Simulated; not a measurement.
# YF4: from a guess to a relaxed structure

The task: take a trial cell of YF4 to zero force and stress.

Method: DFT PBE, scalar-relativistic, plane waves, PAW.

### 1 The structure to begin with

The structure is orthorhombic, space group Cmmm (No. 65). The conventional cell has a = 6.596 Å, b = 7.017 Å, c = 2.934 Å, α = 90.00°, β = 90.00°, γ = 90.00°. Around Y (site symmetry mmm) lie 6 F at 1.84 to 1.94 Å. F (site symmetry 2mm) is surrounded by 1 Y at 1.84 Å. F (site symmetry m2m) is surrounded by 2 Y at 1.94 Å.

Coordinates:

```
CELL_PARAMETERS angstrom
3.29794 -3.50829 0.00000
3.29794 3.50829 0.00000
0.00000 0.00000 2.93438
ATOMIC_POSITIONS crystal
Y 0.00000 0.00000 0.00000
F 0.27967 0.27967 0.00000
F 0.18155 0.81845 0.50000
F 0.81845 0.18155 0.50000
F 0.72033 0.72033 0.00000
```

A structure generator made this guess: species swapped into a database cell of OsCl4 (Cmmm, No. 65), with Y on the Os sites and F on the Cl sites. Lengths come from tabulated atomic sizes and are only a guess.

### 2 Probe: one point on a coarse mesh

Contents of input.yaml:

```yaml
crystal:
  lattice:
    - [3.29794285, -3.50829393, 0.0]
    - [3.29794285, 3.50829393, 0.0]
    - [0.0, 0.0, 2.93437866]
  atoms:
    - { symbol: "Y", position: [0.0, 0.0, 0.0] }
    - { symbol: F, position: [0.27966765, 0.27966765, 0.0] }
    - { symbol: F, position: [0.18154614, 0.81845386, 0.5] }
    - { symbol: F, position: [0.81845386, 0.18154614, 0.5] }
    - { symbol: F, position: [0.72033235, 0.72033235, 0.0] }
basis:
  ecutwfc: 420
kpoints:
  mp_grid: { grid: [4, 4, 6] }
hamiltonian:
  xc: pbe
scf:
  occupations: { method: gaussian, width: 0.1 }
  lower_state_search: "off"
output:
  forces: true
  stress: true
  eigenvalues: true
```

Started as:

```bash
> dft run input.yaml --threads 1 --pin off --max-ram 2560MiB --backend cpu --events-out ev --progress --plain --runs-dir out
```

Output, cut to the lines that bear on the results:

```text
[...]
SCF converged after 24 iterations
Free energy (F): -7081.367228 eV
[...]
E sigma→0 (E₀):  -7081.349498 eV
Entropy (-TS):   -0.035461 eV (-7.092 meV/atom)
Fermi energy:    1.324081 eV
[...]
--- Forces (eV/Å), atoms counted from 1 ---
  atom   1  Y      0.00000000     0.00000000     0.00000000
  atom   2  F      5.58476399     0.00000000     0.00000000
  atom   3  F      0.00000000    -5.77553775     0.00000000
  atom   4  F      0.00000000     5.77553775     0.00000000
  atom   5  F     -5.58476399     0.00000000     0.00000000
[...]
--- Stress (GPa, compression-positive) ---
       47.220489       0.000000       0.000000
        0.000000      36.288050       0.000000
        0.000000       0.000000      68.097297
  P = ⅓ Tr σ = 50.5353 GPa (505.353 kbar)
--- Band table (eV; the first three rows and the last of 28) ---
  k-point 0: bands = ["-35.5621", "-20.9377", "-20.6479", "-19.1374", "-18.6797", "-15.1383", "-13.5603", "-12.8682", "-1.7538", "-1.7206", "-1.5675", "-1.4584", "0.0943", "0.2394", "0.3879", "0.6488", "0.7117", "1.0372", "1.0555", "1.4605", "10.2454", "10.7432", "12.9136", "13.3235", "16.2094"]
[...]
```

Wall time 1.6 s (1 thread of AMD EPYC 9R45 (Zen 5), shared host); peak memory 0.36 GiB.

Read-out: pressure 50.5 GPa, largest force 5.78 eV/Å, gap on this mesh none (metal). A guess like this is first relaxed loosely on the coarse mesh.

### 3 Spin check on a coarse mesh

Contents of input.yaml:

```yaml
crystal:
  lattice:
    - [3.29794285, -3.50829393, 0.0]
    - [3.29794285, 3.50829393, 0.0]
    - [0.0, 0.0, 2.93437866]
  atoms:
    - { symbol: "Y", position: [0.0, 0.0, 0.0] }
    - { symbol: F, position: [0.27966765, 0.27966765, 0.0], spin: 1.0 }
    - { symbol: F, position: [0.18154614, 0.81845386, 0.5], spin: 1.0 }
    - { symbol: F, position: [0.81845386, 0.18154614, 0.5], spin: 1.0 }
    - { symbol: F, position: [0.72033235, 0.72033235, 0.0], spin: 1.0 }
basis:
  ecutwfc: 420
kpoints:
  mp_grid: { grid: [4, 4, 6] }
hamiltonian:
  xc: pbe
scf:
  occupations: { method: gaussian, width: 0.1 }
  lower_state_search: "off"
output:
  forces: true
  stress: true
  eigenvalues: true
  populations: true
magnetization:
  spin_polarized: true
```

Started as:

```bash
> dft run input.yaml --threads 1 --pin off --max-ram 2560MiB --backend cpu --events-out ev --progress --plain --runs-dir out
```

Output, cut to the lines that bear on the results:

```text
[...]
SCF converged after 15 iterations
Magnetization: 0.9974 μB (19.9987 up, 19.0013 down)
Absolute magnetization: 1.0498 μB (∫|ρ↑−ρ↓|, with the PAW one-centre terms)
Spin contamination: 0.0031 ħ² per cell (⟨S²⟩ above its minimum at these occupations)
[...]
        0.000000      36.442636       0.000000
        0.000000       0.000000      68.374529
  P = ⅓ Tr σ = 51.0861 GPa (510.861 kbar)
--- Band table (eV; the first three rows and the last of 56) ---
[... band rows left out ...]
[...]
--- Löwdin populations: 5 sites ---
  site symbol       q [e]    m [muB]
     0      Y      9.8808     0.0763
     1      F      7.1642     0.4405
     2      F      7.3384     0.0203
     3      F      7.3384     0.0203
     4      F      7.1642     0.4405
  spilling = 0.002923 (of n_electrons = 39.000000)
```

Run time: 2.9 s. Hardware: 1 thread of AMD EPYC 9R45 (Zen 5), shared host; peak memory 0.41 GiB.

Per atom:

| atom | moment in the atom's sphere (μB) | Löwdin electrons |
| --- | --- | --- |
| Y1 | 0.08 | 9.88 |
| F2 | 0.40 | 7.16 |
| F3 | 0.02 | 7.34 |
| F4 | 0.02 | 7.34 |
| F5 | 0.40 | 7.16 |

The same cell is solved with trial moments on F. The largest site moment that stays is 0.40 μB and the cell's total 1.00 μB. The workflow keeps spin only above 0.25 μB on a site, so spin is kept from here on.

(Part 1 of 4 ends here.)
